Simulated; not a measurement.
# Sn: how settings move the results, part 2 of 2

This session on Sn sets out to see how the k-point mesh on the displaced cell moves the results.

DFT r2SCAN, scalar-relativistic, plane waves, PAW. The steps go on from the part before.

### 7 K-point mesh on the displaced cell set to 6×6×8

File input.yaml:

```yaml
crystal:
  lattice:
    - [-1.6699823017, 1.6012490569, 2.9485459965]
    - [1.5929958988, -1.6401902459, 2.9277889015]
    - [1.6406000725, 1.6108080167, -2.9697919267]
  atoms:
    - { symbol: Sn, position: [0.0135029841, 0.0064505195, 0.0307360422] }
basis:
  ecutwfc: 500
kpoints:
  mp_grid: { grid: [6, 6, 8] }
hamiltonian:
  xc: r2scan
scf:
  occupations: { method: gaussian, width: 0.1 }
output:
  forces: true
  stress: true
  eigenvalues: true
```

On the command line:

```sh
$ dft run input.yaml --threads 1 --pin off --max-ram 2560MiB --backend cpu --events-out ev --progress --plain --runs-dir out
```

Log:

```text
Warning: RAYON_NUM_THREADS=1 ignored (pool sized by the plan → 1); use --threads N
Engine: dft, x86_64-unknown-linux-gnu
Pseudopotentials: kind: paw
Pseudopotential: Sn, paw, valence charge 14, recommended cutoff 500 eV (meta_gga), Sn.paw
Functional definition: r2SCAN
  parameter k0 = 0.174
  parameter k1 = 0.065
  parameter a1 = 4.9479
  exchange = r2scan_x(k0 = k0, k1 = k1, a1 = a1)
  correlation = r2scan_c
Crystal: 1 atoms, lattice volume = 30.508 Å³
Basis set: ecut = 500 eV, 771 PW (Γ), exchange–correlation on 120×120×120 points (64 copies of the dense FFT grid, shifted against one another)
Bands: 11, of which v1, the nominal top of the filled ones, is band 7 counted from 1 (6 counted from 0)
Symmetry: 2 space group operations
Space group: P-1 (ITA 2), of the structure as read, at distance tolerance 3.1e-5 Å
k-points: 148 of 288
Non-local potential: Sn, projectors of the file, l = 0: 2, l = 1: 2, l = 2: 2, l = 3: 2
PAW form: soft (Blöchl's): semilocal exchange-correlation on the pseudo side does not see the compensation charge
PAW frozen core: Sn, regenerated for the run's functional (the file was generated under x = pbe(κ = 0.804, μ = 0.2195149727645171), c = pbe(β = 0.06672455060314922))
PAW one-centre angular grid: Sn, 590 points (default); XC on 249 of its mesh's 2787 points in the sphere
Initial density: superposition of atomic densities (neutral atoms: chi_scale 0, normalization atom), corrected by the library's trained network
Initial wavefunctions: pseudopotential atomic-orbital guess
Functional: x = r2scan, c = r2scan; τ floored in thin density (d = 2e-4 eV/Å³)
SCF iter   1: F=—  HF=-6038.357927 eV  |F-HF|=—  |Δ(HF+E_count)|=         —  Δρ=4.78e-3  dr2=2.96e-3  dr2_τ=1.63e-4  ethr=1.77e-3  ⟨swp⟩=5.1  Hψ=9663  notcnv=0
preconditioner: auto → Kerker (q_TF=auto, 2.396 Å⁻¹)  [metal: Δε(μ)=0.052 eV  Ē_g=23.717 eV  σ=0.100 eV  W_gap=0.29  n_scr=10 (ndim 8)  ℏωp=25.2 eV  f_vac=0.000  D(μ)=0.56/eV (n_scr^D=0)]
SCF iter   2: F=—  HF=-6038.361597 eV  |F-HF|=—  |Δ(HF+E_count)|=   3.67e-3  Δρ=2.61e-3  dr2=9.38e-4  dr2_τ=2.58e-5  ethr=2.11e-5  ⟨swp⟩=3.0  Hψ=4334  notcnv=0  defer=19
SCF iter   3: F=—  HF=-6038.362056 eV  |F-HF|=—  |Δ(HF+E_count)|=   4.59e-4  Δρ=5.02e-4  dr2=5.75e-5  dr2_τ=2.89e-6  ethr=6.70e-6  ⟨swp⟩=2.0  Hψ=1902  notcnv=0  defer=19
SCF iter   4: F=—  HF=-6038.362097 eV  |F-HF|=—  |Δ(HF+E_count)|=   4.08e-5  Δρ=1.70e-4  dr2=9.55e-6  dr2_τ=4.22e-8  ethr=4.11e-7  ⟨swp⟩=3.0  Hψ=2642  notcnv=0  defer=19
SCF iter   5: F=—  HF=-6038.362109 eV  |F-HF|=—  |Δ(HF+E_count)|=   1.22e-5  Δρ=4.40e-5  dr2=7.36e-7  dr2_τ=1.42e-8  ethr=6.82e-8  ⟨swp⟩=2.0  Hψ=1904  notcnv=0  defer=19
SCF iter   6: F=-6038.362110 eV  HF=-6038.362110 eV  |F-HF|=3.07e-8  |Δ(HF+E_count)|=   1.23e-6  Δρ=1.10e-5  dr2=4.31e-8  dr2_τ=5.14e-10  ethr=7.14e-10  ⟨swp⟩=6.7  Hψ=8122  notcnv=0
SCF 1 converged in 6 iterations: F = -6038.362110 eV  dr2 = 4.31e-8
SCF converged after 6 iterations
Free energy (F): -6038.362110 eV
Harris-Foulkes:  -6038.362110 eV  (|F-HF|=3.07e-8)
Internal energy: -6038.359446 eV  (E = F + TS)
E sigma→0 (E₀):  -6038.360778 eV
Entropy (-TS):   -0.002664 eV (-2.664 meV/atom)
Fermi energy:    9.381567 eV
--- Per-component energies (eV) ---
  E_band       = -112.033432
  E_kinetic    = 184.350913
  E_local      = -911.075789  (includes V_loc(G=0)·N_el)
  E_nonlocal   = -33.221090
  E_hartree    = 553.150057
  E_xc         = -374.232167
  E_vxc        = -103.843264  (∫ρ·V_xc dr)
  E_paw        = -4157.629906  (= ΣΔE_a)
  E_vpaw       = -361.253315  (= ΣTr[D̂ρ^β])
  E_aug_tail   = -0.000000  (compensation charges beyond the density's cutoff)
  E_vtau       = 6.712692  (kinetic-family band-sum trace: ∫τ·v_τ [+ j·A + Jᵃ·Aᵃ] dr)
  E_ewald      = -1300.436783
  E_core_change = 0.735320  (= ΣΔE_core)
  E_smearing   = -0.002664  (= −TS)
  E_closure    = -0.000000  (closes the sum)
  Σ components = -6038.362110   (vs F -6038.362110, Δ=0.00e0)
--- Forces (eV/Å), atoms counted from 1 ---
  atom   1  Sn     0.00000000     0.00000000     0.00000000
  max |Σ_I F_I| component: 0.00e0 eV/Å
--- Stress (GPa, compression-positive) ---
       -4.527295      -1.369771      -0.035722
       -1.369771      -4.590754       0.081412
       -0.035721       0.081412      -4.332893
  P = ⅓ Tr σ = -4.4836 GPa (-44.836 kbar)
--- Band table (eV; the first three rows and the last of 148) ---
  k-point 0: bands = ["-13.2045", "-13.1375", "-13.0609", "-13.0439", "-12.9622", "-1.7030", "15.0742", "16.4862", "16.7031", "20.2749", "20.3296"]
  k-point 1: bands = ["-13.1574", "-13.1183", "-13.0597", "-13.0575", "-12.9810", "-1.2051", "14.3306", "14.5512", "15.0376", "18.5234", "19.8694"]
  k-point 2: bands = ["-13.0924", "-13.0796", "-13.0541", "-13.0396", "-13.0243", "0.2853", "11.7302", "12.5092", "13.1440", "16.4156", "18.5607"]
  k-point 147: bands = ["-13.2286", "-13.1481", "-12.9960", "-12.9864", "-12.9493", "1.7389", "4.9034", "13.4342", "13.6557", "16.9062", "17.5820"]
```

It took 12 s on 1 thread of Intel Xeon at 2.50GHz (Skylake/Cascade Lake), shared host; peak memory 0.48 GiB.

Read-out: -6038.3608 eV/atom at zero smearing, pressure -4.48 GPa and no gap on the mesh.

### 8 K-point mesh on the displaced cell set to 8×8×8

input.yaml: that of step 7 with these lines changed.

```diff
@@ -10,3 +10,3 @@
 kpoints:
-  mp_grid: { grid: [6, 6, 8] }
+  mp_grid: { grid: [8, 8, 8] }
 hamiltonian:
```

On the command line:

```sh
$ dft run input.yaml --threads 1 --pin off --max-ram 2560MiB --backend cpu --events-out ev --progress --plain --runs-dir out
```

Log:

```text
Warning: RAYON_NUM_THREADS=1 ignored (pool sized by the plan → 1); use --threads N
[... 9 set-up lines as earlier in the session ...]
Crystal: 1 atoms, lattice volume = 30.508 Å³
Basis set: ecut = 500 eV, 771 PW (Γ), exchange–correlation on 120×120×120 points (64 copies of the dense FFT grid, shifted against one another)
Bands: 11, of which v1, the nominal top of the filled ones, is band 7 counted from 1 (6 counted from 0)
[... 2 set-up lines as earlier in the session ...]
k-points: 260 of 512
[... 7 set-up lines as earlier in the session ...]
SCF iter   1: F=—  HF=-6038.317846 eV  |F-HF|=—  |Δ(HF+E_count)|=         —  Δρ=4.61e-3  dr2=3.27e-3  dr2_τ=1.68e-4  ethr=1.77e-3  ⟨swp⟩=5.0  Hψ=16949  notcnv=0
preconditioner: auto → Kerker (q_TF=auto, 2.396 Å⁻¹)  [metal: Δε(μ)=0.010 eV  Ē_g=23.707 eV  σ=0.100 eV  W_gap=0.05  n_scr=10 (ndim 8)  ℏωp=25.2 eV  f_vac=0.000  D(μ)=0.67/eV (n_scr^D=0)]
SCF iter   2: F=—  HF=-6038.321049 eV  |F-HF|=—  |Δ(HF+E_count)|=   3.20e-3  Δρ=2.45e-3  dr2=1.02e-3  dr2_τ=2.43e-5  ethr=2.34e-5  ⟨swp⟩=3.0  Hψ=7611  notcnv=0  defer=31
SCF iter   3: F=—  HF=-6038.321502 eV  |F-HF|=—  |Δ(HF+E_count)|=   4.53e-4  Δρ=5.79e-4  dr2=1.06e-4  dr2_τ=2.88e-6  ethr=7.27e-6  ⟨swp⟩=2.0  Hψ=3339  notcnv=0  defer=31
SCF iter   4: F=—  HF=-6038.321558 eV  |F-HF|=—  |Δ(HF+E_count)|=   5.55e-5  Δρ=2.07e-4  dr2=1.67e-5  dr2_τ=7.34e-8  ethr=7.57e-7  ⟨swp⟩=3.0  Hψ=4626  notcnv=0  defer=31
SCF iter   5: F=—  HF=-6038.321573 eV  |F-HF|=—  |Δ(HF+E_count)|=   1.51e-5  Δρ=3.07e-5  dr2=4.00e-7  dr2_τ=9.85e-9  ethr=1.19e-7  ⟨swp⟩=2.0  Hψ=3341  notcnv=0  defer=31
SCF iter   6: F=-6038.321573 eV  HF=-6038.321573 eV  |F-HF|=1.39e-8  |Δ(HF+E_count)|=   6.52e-7  Δρ=9.89e-6  dr2=3.01e-8  dr2_τ=9.63e-10  ethr=7.14e-10  ⟨swp⟩=7.0  Hψ=14554  notcnv=0
SCF 1 converged in 6 iterations: F = -6038.321573 eV  dr2 = 3.01e-8
SCF converged after 6 iterations
Free energy (F): -6038.321573 eV
Harris-Foulkes:  -6038.321573 eV  (|F-HF|=1.39e-8)
Internal energy: -6038.318205 eV  (E = F + TS)
E sigma→0 (E₀):  -6038.319889 eV
Entropy (-TS):   -0.003368 eV (-3.368 meV/atom)
Fermi energy:    9.161148 eV
--- Per-component energies (eV) ---
  E_band       = -111.812567
  E_kinetic    = 184.445677
  E_local      = -911.282927  (includes V_loc(G=0)·N_el)
  E_nonlocal   = -33.236444
  E_hartree    = 553.266078
  E_xc         = -374.307569
  E_vxc        = -103.933868  (∫ρ·V_xc dr)
  E_paw        = -4157.501557  (= ΣΔE_a)
  E_vpaw       = -361.050545  (= ΣTr[D̂ρ^β])
  E_aug_tail   = -0.000000  (compensation charges beyond the density's cutoff)
  E_vtau       = 6.716943  (kinetic-family band-sum trace: ∫τ·v_τ [+ j·A + Jᵃ·Aᵃ] dr)
  E_ewald      = -1300.436783
  E_core_change = 0.735320  (= ΣΔE_core)
  E_smearing   = -0.003368  (= −TS)
  E_closure    = 0.000000  (closes the sum)
  Σ components = -6038.321573   (vs F -6038.321573, Δ=0.00e0)
--- Forces (eV/Å), atoms counted from 1 ---
  atom   1  Sn     0.00000000     0.00000000     0.00000000
  max |Σ_I F_I| component: 0.00e0 eV/Å
--- Stress (GPa, compression-positive) ---
       -3.696413       0.147832      -0.931216
        0.147832      -2.818757      -0.393038
       -0.931216      -0.393038      -5.224883
  P = ⅓ Tr σ = -3.9134 GPa (-39.134 kbar)
--- Band table (eV; the first three rows and the last of 260) ---
  k-point 0: bands = ["-13.1814", "-13.1285", "-13.0440", "-13.0368", "-12.9393", "-1.6964", "15.0679", "16.4904", "16.7090", "20.2857", "20.3420"]
  k-point 1: bands = ["-13.1343", "-13.1089", "-13.0517", "-13.0414", "-12.9585", "-1.1986", "14.3380", "14.5516", "15.0379", "18.5162", "19.8731"]
  k-point 2: bands = ["-13.0857", "-13.0663", "-13.0366", "-13.0166", "-13.0060", "0.2917", "11.7427", "12.5085", "13.1463", "16.4090", "18.5638"]
  k-point 259: bands = ["-13.2056", "-13.1389", "-12.9812", "-12.9771", "-12.9265", "1.7429", "4.9086", "13.4358", "13.6584", "16.9130", "17.5878"]
```

Wall time 24 s (1 thread of Intel Xeon at 2.50GHz (Skylake/Cascade Lake), shared host); peak memory 0.52 GiB.

This run gives -6038.3199 eV/atom at zero smearing, pressure -3.91 GPa and no gap on the mesh.

### 9 Summary: the k-point mesh on the displaced cell

ΔE: energy per atom at zero smearing, less that of the run at 10×10×12. Pressure is positive in compression.

```
    mesh  ΔE (meV/atom)  pressure (GPa)  gap on the mesh (eV)  irreducible points  SCF cycles  CPU time
   1×1×1           7518           33.56                 1.351                   1           8     5.7 s
   2×2×4            169           -1.61                  none                  12           7     5.7 s
   4×4×4            101           -5.21                  none                  36           7     8.2 s
   4×4×6          -61.4           -5.12                  none                  52           6     9.4 s
   6×6×8          -18.6           -4.48                  none                 148           6      12 s
   8×8×8           22.3           -3.91                  none                 260           6      24 s
10×10×12           0.00           -3.86                  none                 604           6      51 s
```

Times: CPU seconds on a shared machine, a rough guide.

### 10 Summary of results

The summary covers parts 1 to 2.

| quantity | value |
| --- | --- |
| k-point mesh on the displaced cell: within 10 and 1 meV/atom of 10×10×12 from | none of the others; none of the others |

The last step in the k-point mesh on the displaced cell still changes the energy by 22.3 meV/atom: the series is not settled to 1 meV/atom. The gaps on the coarsest meshes are artefacts of sampling: the crystal is a metal on the dense ones. The error changes sign along the series, since a k mesh isn't variational, and a metal needs dense meshes to resolve its Fermi surface.

